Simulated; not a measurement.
**YTl (Pm-3m): equation of state with a fit**

Where is the equilibrium volume of YTl (Pm-3m), and how stiff is it? The task is an equation of state with a fit, for YTl (Pm-3m).

Computed with an electronic-structure code through its Python package. Level of theory: DFT r2SCAN, plane waves, PAW.

### 1 Starting point

It takes space group Pm-3m (No. 221, cubic). The conventional cell has a = 3.751 Å, b = 3.751 Å, c = 3.751 Å, α = 90.00°, β = 90.00°, γ = 90.00°. Y (site symmetry m-3m) has 8 Tl at 3.25 Å in its first shell of neighbours. Around Tl (site symmetry m-3m) lie 8 Y at 3.25 Å.

No structure file is read: the coordinates are typed or built in the script.

### 2 The script

Contents of eos_ytl.py:

```python
import dft as az
import numpy as np
from pymatgen.analysis.eos import EOS

VECTORS = np.array([
    [3.751, 0.0, 0.0],
    [0.0, 3.751, 0.0],
    [0.0, 0.0, 3.751],
])
SITES = [
    ("Y", (0.5, 0.5, 0.5)),
    ("Tl", (0.0, 0.0, 0.0)),
]


def build(cell):
    crystal = az.Crystal(lattice=az.Lattice.of(cell))
    for symbol, position in SITES:
        crystal = crystal.atom(symbol, position)
    return crystal

volumes, energies, pressures = [], [], []
for scale in np.linspace(0.88, 1.12, 7):
    cell = VECTORS * scale ** (1 / 3)
    setup = (
        build(cell).calculation()
        .functional("r2scan")
        .occupations("fermi_dirac", width=0.1)
        .basis(600)
        .kpoints(8, 8, 8)
        .stress()
    )
    r = setup.run().report
    volumes.append(abs(np.linalg.det(cell)) / len(SITES))
    energies.append(r["free_energy_ev"] / len(SITES))
    pressures.append(np.trace(r["stress_gpa"]) / 3)
    print(f"V = {volumes[-1]:8.4f} A^3/atom  F = {energies[-1]:.5f} eV/atom  P = {pressures[-1]:8.3f} GPa")

for form in ["vinet", "birch_murnaghan", "pourier_tarantola"]:
    fit = EOS(eos_name=form).fit(volumes, energies)
    print(f"{form:18s} V0 {fit.v0:8.4f} A^3/atom  B0 {fit.b0_GPa:7.1f} GPa  B1 {fit.b1:5.2f}")
```

### 3 What the engine is handed

The engine receives this input (first run):

```yaml
crystal:
  lattice:
    - [3.5945231767685004, 0.0, 0.0]
    - [0.0, 3.5945231767685004, 0.0]
    - [0.0, 0.0, 3.5945231767685004]
  atoms:
    - { symbol: "Y", position: [0.5, 0.5, 0.5] }
    - { symbol: Tl, position: [0.0, 0.0, 0.0] }
basis:
  ecutwfc: 600.0
kpoints:
  mp_grid:
    grid: [8, 8, 8]
hamiltonian:
  xc: r2scan
scf:
  occupations:
    method: fermi_dirac
    width: 0.1
output:
  stress: true
```

### 4 The run

Command:

```console
$ python eos_ytl.py
```

Output:

```text
V =  23.2217 A^3/atom  F = -7659.50742 eV/atom  P =   13.118 GPa
V =  24.2772 A^3/atom  F = -7659.57757 eV/atom  P =    8.348 GPa
V =  25.3328 A^3/atom  F = -7659.61944 eV/atom  P =    4.505 GPa
V =  26.3883 A^3/atom  F = -7659.63858 eV/atom  P =    1.419 GPa
V =  27.4438 A^3/atom  F = -7659.63950 eV/atom  P =   -1.048 GPa
V =  28.4993 A^3/atom  F = -7659.62586 eV/atom  P =   -3.016 GPa
V =  29.5549 A^3/atom  F = -7659.60065 eV/atom  P =   -4.579 GPa
vinet              V0  26.9673 A^3/atom  B0    62.2 GPa  B1  4.70
birch_murnaghan    V0  26.9695 A^3/atom  B0    62.1 GPa  B1  4.63
pourier_tarantola  V0  26.9641 A^3/atom  B0    62.4 GPa  B1  4.80
```

It took 33 s on 1 thread of Arm Neoverse V2, shared host; peak memory 0.67 GiB.

### 5 Inputs of later runs

The engine's inputs for some of the other runs:

Run 2, against run 1:

```diff
@@ -3,3 +3,3 @@
-    - [3.5945231767685004, 0.0, 0.0]
-    - [0.0, 3.5945231767685004, 0.0]
-    - [0.0, 0.0, 3.5945231767685004]
+    - [3.6481806871469287, 0.0, 0.0]
+    - [0.0, 3.6481806871469287, 0.0]
+    - [0.0, 0.0, 3.6481806871469287]
```

Run 6, against run 1:

```diff
@@ -3,3 +3,3 @@
-    - [3.5945231767685004, 0.0, 0.0]
-    - [0.0, 3.5945231767685004, 0.0]
-    - [0.0, 0.0, 3.5945231767685004]
+    - [3.848471865590574, 0.0, 0.0]
+    - [0.0, 3.848471865590574, 0.0]
+    - [0.0, 0.0, 3.848471865590574]
```

Run 7, against run 1:

```diff
@@ -3,3 +3,3 @@
-    - [3.5945231767685004, 0.0, 0.0]
-    - [0.0, 3.5945231767685004, 0.0]
-    - [0.0, 0.0, 3.5945231767685004]
+    - [3.8954090752086983, 0.0, 0.0]
+    - [0.0, 3.8954090752086983, 0.0]
+    - [0.0, 0.0, 3.8954090752086983]
```

### 6 Run by run

From the records of these 7 runs:

```csv
run,volume (Å³/atom),energy from run 5 (meV/atom),pressure (GPa),SCF cycles,CPU time (s)
1,23.222,132.08,13.12,7,4.3
2,24.277,61.93,8.35,7,4.1
3,25.333,20.05,4.51,7,4.5
4,26.388,0.91,1.42,7,4.5
5,27.444,0.00,-1.05,6,4.3
6,28.499,13.63,-3.02,6,4.3
7,29.555,38.85,-4.58,7,4.9
```

Energies are free energies F = E - TS of the smeared occupations. 

### 7 What came out

| quantity | value |
| --- | --- |
| runs compared | 7 |
| range of energy | 132.08 meV/atom |
| lowest point, volume (Å³/atom) | 27.444 |
| equilibrium volume (fit) | 26.97 Å³/atom |
| bulk modulus (fit) | 62 GPa |

In words: A third-order Birch-Murnaghan fit through the 7 points has its minimum at 26.97 Å³ an atom, 2.2 % above the typed cell, with a bulk modulus of 62 GPa. From that minimum the energy rises by 133.6 meV an atom on the compressed side and 40.4 meV on the expanded side. What to keep in mind:
- The mesh is modest for a metal, so energies can be off by several to tens of meV an atom and pressures by half a GPa or more; differences at equal mesh fare better.
- Pressure is positive in compression.
- Spin-orbit coupling, which matters for elements this heavy, is left out.
